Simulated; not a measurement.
Relaxation of a periodic cell of 25 atoms, W$_{6}$O$_{19}$ (host WO3, host structure P6_3cm, interstitial O), to a largest force component of 0.03 eV/Å in at most 60 steps.

All numbers below come from DFT PBE, scalar-relativistic, plane waves, PAW. Settings: PAW set soft_1, cutoff 420 eV, k mesh 2x2x2, gaussian smearing 0.05 eV, spin collinear.

```xyz
25
Lattice="7.4034 0.0000 0.0000 -3.7017 6.4115 0.0000 0.0000 0.0000 7.6779" Properties=species:S:1:pos:R:3:forces:R:3
W -1.750 3.032 5.919 0.07 0.10 0.12
W 3.501 0.000 5.919 -0.07 -0.04 0.33
W 1.951 3.380 5.919 0.00 0.07 0.35
W -1.951 3.380 2.080 -0.04 0.11 0.28
W 3.903 0.000 2.080 0.06 -0.09 0.17
W 1.750 3.032 2.080 -0.02 -0.06 0.17
O 5.024 1.337 5.757 0.05 -0.06 -0.14
O 2.347 1.392 5.757 -0.04 -0.06 -0.10
O 3.734 3.683 5.757 0.07 0.08 -0.08
O 0.032 2.729 5.757 -0.04 0.02 -0.21
O 1.322 5.075 5.757 0.05 0.02 -0.10
O -1.354 5.019 5.757 -0.10 0.00 -0.07
O -1.322 5.075 1.918 -0.09 0.03 -0.07
O 1.354 5.019 1.918 0.03 0.06 -0.04
O -0.032 2.729 1.918 -0.04 -0.05 -0.01
O 3.670 3.683 1.918 0.03 0.08 -0.07
O 2.379 1.337 1.918 -0.06 -0.04 -0.06
O 5.056 1.392 1.918 0.10 0.02 -0.05
O -1.839 3.186 0.025 -0.04 0.05 -0.02
O 3.679 0.000 0.025 -0.02 0.00 -0.12
O 1.862 3.226 0.025 0.01 0.01 -0.12
O -1.862 3.226 3.864 0.01 -0.03 -0.07
O 3.725 0.000 3.864 -0.02 0.01 -0.09
O 1.839 3.186 3.864 0.01 0.02 -0.09
O 3.242 7.139 7.620 0.09 -0.25 0.10
```

Where does it end, and by what steps?

The forces met the threshold. The force dipped under the threshold on the way, but the program's further checks kept it going. Limits of this set-up: coarse k mesh, a small cell, in which the defect meets its images, a typed lattice constant that wasn't relaxed here. After 13 steps the energy has fallen by 0.118 eV; O25 moved furthest, 0.49 Å.

```
step  energy less start (eV)  largest force component (eV/Å)  accepted
   0                  0.0000                           0.352       yes
   1                 -0.0562                           0.207       yes
   2                 -0.0823                           0.072       yes
   3                 -0.0917                           0.087       yes
   4                 -0.0955                           0.092       yes
   5                 -0.0988                           0.058       yes
   6                 -0.1061                           0.064       yes
   7                 -0.0724                           0.278        no
   8                 -0.1116                           0.045       yes
   9                 -0.1173                           0.038       yes
  10                 -0.1169                           0.067        no
  11                 -0.1181                           0.029       yes
  12                 -0.1180                           0.046        no
  13                 -0.1183                           0.008       yes
```

```xyz
25
Lattice="7.4034 0.0000 0.0000 -3.7017 6.4115 0.0000 0.0000 0.0000 7.6779" Properties=species:S:1:pos:R:3
W -1.734 3.060 5.935
W 3.491 0.003 5.932
W 1.938 3.416 5.932
W -1.970 3.393 2.096
W 3.905 0.034 2.093
W 1.758 3.034 2.091
O 5.032 1.357 5.901
O 2.348 1.410 5.873
O 3.729 3.707 5.866
O 0.030 2.751 5.623
O 1.324 5.101 5.619
O -1.367 5.047 5.606
O -1.333 5.092 2.059
O 1.345 5.040 2.044
O -0.032 2.744 2.033
O 3.667 3.706 1.793
O 2.369 1.348 1.786
O 5.066 1.402 1.762
O -1.686 3.326 0.019
O 3.659 -0.178 0.020
O 1.707 3.338 0.020
O -2.023 3.129 3.859
O 3.733 0.222 3.858
O 1.992 3.113 3.857
O 3.311 6.657 7.667
```

Whether the end is a true minimum wasn't checked by a vibrational analysis.

Time of the run: 8.8 min on 4 threads of Arm Neoverse V2, with other jobs on the host, peak memory 2.4 GiB.
